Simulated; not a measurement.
# SnHO2 (quartet): geometry optimisation

Where does this start of SnHO2 (quartet) end when it is relaxed?

Computed with an electronic-structure code, Gaussian basis. Level: UKS PBE0/def2-TZVP.

**1. Starting geometry**

4 atoms, charge 0, spin multiplicity 4.

Atoms are counted from 1 here; the program's logs count them from 0.

Bond lengths: Sn1–O2 1.950 Å, Sn1–O3 1.931 Å. Angles: O2–Sn1–O3 102.6°.

The start was built by rule and, where that kept it together, relaxed with GFN2-xTB. Sticks and bond lists go by distance. No spin-orbit coupling is included. Elements past krypton take def2 core potentials.

**2. The run**

Contents of in.yaml:

```yaml
crystal:
  periodic: [false, false, false]
  atoms:
    - {symbol: Sn, position_ang: [-0.077824, -0.080422, -0.231047]}
    - {symbol: O, position_ang: [1.441109, -0.630741, 0.861128]}
    - {symbol: O, position_ang: [-0.834394, 1.366536, 0.800101]}
    - {symbol: H, position_ang: [-0.464844, -2.207846, 0.842280]}
basis:
  gaussian: {orbitals: def2-TZVP}
magnetization: {spin_polarized: true, initial_magnetization: 3}
hamiltonian: {xc: pbe0}
relax: {f_tol: 0.004, max_steps: 80}
```

Command:

```
dft run in.yaml --threads 1 --pin off --events-out ev --progress --plain --max-ram 2176MiB
```

Output:

```text
Functional definition: PBE0
  name "PBE0"
  cite "Adamo & Barone, J. Chem. Phys. 110, 6158 (1999) doi:10.1063/1.478522"
  cite "Perdew, Burke & Ernzerhof, Phys. Rev. Lett. 77, 3865 (1996) doi:10.1103/PhysRevLett.77.3865"
  parent pbe
  parameter a = 0.25
  parameter kappa = 0.804
  parameter beta = 0.06672455060314922
  exchange = (1 - a)*pbe_x(kappa = kappa, mu = beta*pi^2/3) + a*exact_x
  correlation = pbe_c(beta = beta)
807 factors; their error is unknown
mean field evaluation 1: about -9924.0624 eV, gradient 4.6e1 eV
mean field evaluation 2: about -9829.9599 eV, gradient 1.4e2 eV
mean field evaluation 4: about -9922.6326 eV, gradient 4.9e1 eV
mean field evaluation 8: about -9933.4433 eV, gradient 1.3e0 eV
mean field evaluation 16: about -9933.5963 eV, gradient 1.7e-1 eV
mean field evaluation 32: about -9933.5988 eV, gradient 3.8e-3 eV
mean field evaluation 64: about -9933.2464 eV, gradient 4.3e0 eV
mean field -9933.59881353 eV, -365.0530231620 hartree, gradient 1.3e-6 eV, S^2 3.788148; 6 other end points of the search recorded, 0 dependent functions left out
the calculation of the forces begins
reference -9933.59884287 eV, -365.0530242404 hartree; 21, 18 occupied and 97, 100 virtual orbitals, 807 factors
relax step   1: F+E_penalty+E_count = -9933.59881353 eV  Δ(F+E_penalty+E_count) = +0.000e0 eV  max|allowed force component| = 1.248e0 eV/Å  Δτ_max = 0.0000 Å  (213 SCF iters, accepted)
these checks for a lower state are left out or cut short: starts, cluster_reference, orbital_swaps, neighbouring_geometries, increment
807 factors; their error is unknown
mean field -9933.90312594 eV, -365.0642064368 hartree, gradient 4.5e-6 eV, S^2 3.791404; 0 other end points of the search recorded, 0 dependent functions left out
the calculation of the forces begins
reference -9933.90315489 eV, -365.0642075007 hartree; 21, 18 occupied and 97, 100 virtual orbitals, 807 factors
relax step   2: F+E_penalty+E_count = -9933.90312594 eV  Δ(F+E_penalty+E_count) = -3.043e-1 eV  max|allowed force component| = 1.522e0 eV/Å  Δτ_max = 0.1946 Å  (93 SCF iters, accepted)
these checks for a lower state are left out or cut short: starts, cluster_reference, orbital_swaps, neighbouring_geometries, increment
807 factors; their error is unknown
mean field evaluation 96: about -9934.2778 eV, gradient 9.6e-2 eV
mean field -9934.36761900 eV, -365.0812762422 hartree, gradient 9.1e-6 eV, S^2 3.770783; 0 other end points of the search recorded, 0 dependent functions left out
the calculation of the forces begins
reference -9934.36764828 eV, -365.0812773180 hartree; 21, 18 occupied and 97, 100 virtual orbitals, 807 factors
relax step   3: F+E_penalty+E_count = -9934.36761900 eV  Δ(F+E_penalty+E_count) = -4.645e-1 eV  max|allowed force component| = 3.625e-1 eV/Å  Δτ_max = 0.1933 Å  (93 SCF iters, accepted)
these checks for a lower state are left out or cut short: starts, cluster_reference, orbital_swaps, neighbouring_geometries, increment
807 factors; their error is unknown
mean field -9934.47884767 eV, -365.0853638201 hartree, gradient 2.2e-7 eV, S^2 3.767982; 0 other end points of the search recorded, 0 dependent functions left out
the calculation of the forces begins
reference -9934.47887764 eV, -365.0853649215 hartree; 21, 18 occupied and 97, 100 virtual orbitals, 807 factors
relax step   4: F+E_penalty+E_count = -9934.47884767 eV  Δ(F+E_penalty+E_count) = -1.112e-1 eV  max|allowed force component| = 4.492e-1 eV/Å  Δτ_max = 0.1953 Å  (140 SCF iters, accepted)
these checks for a lower state are left out or cut short: starts, cluster_reference, orbital_swaps, neighbouring_geometries, increment
807 factors; their error is unknown
mean field evaluation 128: about -9934.4076 eV, gradient 7.1e-3 eV
mean field -9934.49524673 eV, -365.0859664746 hartree, gradient 8.8e-6 eV, S^2 3.768764; 0 other end points of the search recorded, 0 dependent functions left out
the calculation of the forces begins
reference -9934.49527632 eV, -365.0859675619 hartree; 21, 18 occupied and 97, 100 virtual orbitals, 807 factors
relax step   5: F+E_penalty+E_count = -9934.49524673 eV  Δ(F+E_penalty+E_count) = -1.640e-2 eV  max|allowed force component| = 3.282e-1 eV/Å  Δτ_max = 0.1362 Å  (87 SCF iters, accepted)
these checks for a lower state are left out or cut short: starts, cluster_reference, orbital_swaps, neighbouring_geometries, increment
807 factors; their error is unknown
mean field -9934.50811338 eV, -365.0864393154 hartree, gradient 2.8e-6 eV, S^2 3.768360; 0 other end points of the search recorded, 0 dependent functions left out
the calculation of the forces begins
reference -9934.50814321 eV, -365.0864404115 hartree; 21, 18 occupied and 97, 100 virtual orbitals, 807 factors
relax step   6: F+E_penalty+E_count = -9934.50811338 eV  Δ(F+E_penalty+E_count) = -1.287e-2 eV  max|allowed force component| = 6.328e-2 eV/Å  Δτ_max = 0.0576 Å  (70 SCF iters, accepted)
these checks for a lower state are left out or cut short: starts, cluster_reference, orbital_swaps, neighbouring_geometries, increment
807 factors; their error is unknown
mean field evaluation 160: about -9934.5082 eV, gradient 2.0e-5 eV
mean field -9934.50822274 eV, -365.0864433343 hartree, gradient 7.8e-6 eV, S^2 3.768723; 0 other end points of the search recorded, 0 dependent functions left out
the calculation of the forces begins
reference -9934.50825247 eV, -365.0864444266 hartree; 21, 18 occupied and 97, 100 virtual orbitals, 807 factors
relax step   7: F+E_penalty+E_count = -9934.50822274 eV  Δ(F+E_penalty+E_count) = -1.094e-4 eV  max|allowed force component| = 6.336e-2 eV/Å  Δτ_max = 0.0151 Å  (70 SCF iters, accepted)
these checks for a lower state are left out or cut short: starts, cluster_reference, orbital_swaps, neighbouring_geometries, increment
807 factors; their error is unknown
mean field -9934.50847262 eV, -365.0864525171 hartree, gradient 9.6e-6 eV, S^2 3.768613; 0 other end points of the search recorded, 0 dependent functions left out
the calculation of the forces begins
reference -9934.50850239 eV, -365.0864536112 hartree; 21, 18 occupied and 97, 100 virtual orbitals, 807 factors
relax step   8: F+E_penalty+E_count = -9934.50847262 eV  Δ(F+E_penalty+E_count) = -2.499e-4 eV  max|allowed force component| = 1.913e-2 eV/Å  Δτ_max = 0.0074 Å  (71 SCF iters, accepted)
these checks for a lower state are left out or cut short: starts, cluster_reference, orbital_swaps, neighbouring_geometries, increment
807 factors; their error is unknown
mean field -9934.50850332 eV, -365.0864536454 hartree, gradient 3.8e-6 eV, S^2 3.768581; 0 other end points of the search recorded, 0 dependent functions left out
the calculation of the forces begins
reference -9934.50853309 eV, -365.0864547395 hartree; 21, 18 occupied and 97, 100 virtual orbitals, 807 factors
relax step   9: F+E_penalty+E_count = -9934.50850332 eV  Δ(F+E_penalty+E_count) = -3.070e-5 eV  max|allowed force component| = 1.445e-3 eV/Å  Δτ_max = 0.0021 Å  (61 SCF iters, accepted)
807 factors; their error is unknown
mean field evaluation 192: about -9934.2841 eV, gradient 2.4e0 eV
mean field -9934.50850332 eV, -365.0864536454 hartree, gradient 3.8e-6 eV, S^2 3.768581; 7 other end points of the search recorded, 0 dependent functions left out
the calculation of the forces begins
reference -9934.50853309 eV, -365.0864547395 hartree; 21, 18 occupied and 97, 100 virtual orbitals, 807 factors
Total energy: -9934.50853309 eV, -365.0864547395 hartree
Atom 0 at    -0.005002    -0.428277    -0.022486 Å, force    -0.000649     0.000018     0.000831 eV/Å
Atom 1 at     1.813337    -0.442812     0.823958 Å, force     0.000900    -0.001445    -0.000133 eV/Å
Atom 2 at    -0.930708     1.141683     0.814871 Å, force    -0.001409     0.000508    -0.000388 eV/Å
Atom 3 at    -0.813580    -1.823067     0.656119 Å, force     0.001158     0.000918    -0.000310 eV/Å
Dipole moment:    -0.181831    -0.317388    -0.393109 e Å
```

Run time: 71 s. Hardware: 1 thread of Intel Xeon 6975P-C, shared host; peak memory 0.37 GiB.

Step by step:

| step | energy from step 1 (eV) | largest force component (eV/Å) |
| --- | --- | --- |
| 1 | 0.0000 | 1.2478 |
| 2 | -0.3043 | 1.5225 |
| 3 | -0.7688 | 0.3625 |
| 4 | -0.8800 | 0.4492 |
| 5 | -0.8964 | 0.3282 |
| 6 | -0.9093 | 0.0633 |
| 7 | -0.9094 | 0.0634 |
| 8 | -0.9097 | 0.0191 |
| 9 | -0.9097 | 0.0014 |

Bond lengths before and after, largest changes first:

| bond | before (Å) | after (Å) | change (Å) |
| --- | --- | --- | --- |
| Sn1–H4 | 2.414 | 1.749 | -0.665 |
| Sn1–O3 | 1.931 | 2.006 | +0.075 |
| Sn1–O2 | 1.950 | 2.006 | +0.056 |

Mulliken charges at the end point, from the report:

| atom | value (e) |
| --- | --- |
| Sn1 | 0.77 |
| O2 | -0.37 |
| O3 | -0.37 |
| H4 | -0.02 |

At the end: Bond lengths: Sn1–O2 2.006 Å, Sn1–O3 2.006 Å, Sn1–H4 1.749 Å. Angles: O2–Sn1–O3 104.4°, O2–Sn1–H4 104.5°, O3–Sn1–H4 104.4°.

**3. Results**

| quantity | value |
| --- | --- |
| steps | 9 |
| energy gained | 0.910 eV |
| shift from the start (rms) | 0.420 Å |
| total energy | -9934.5085 eV |
| dipole moment | 2.58 D |
| ⟨S²⟩ | 3.769 |

In words: By distance, Sn1–H4 formed. Sn1–H4 went from 2.414 to 1.749 Å. No vibrations were run, so this is a stationary point, not a proven minimum, and this spin need not be the ground state's.
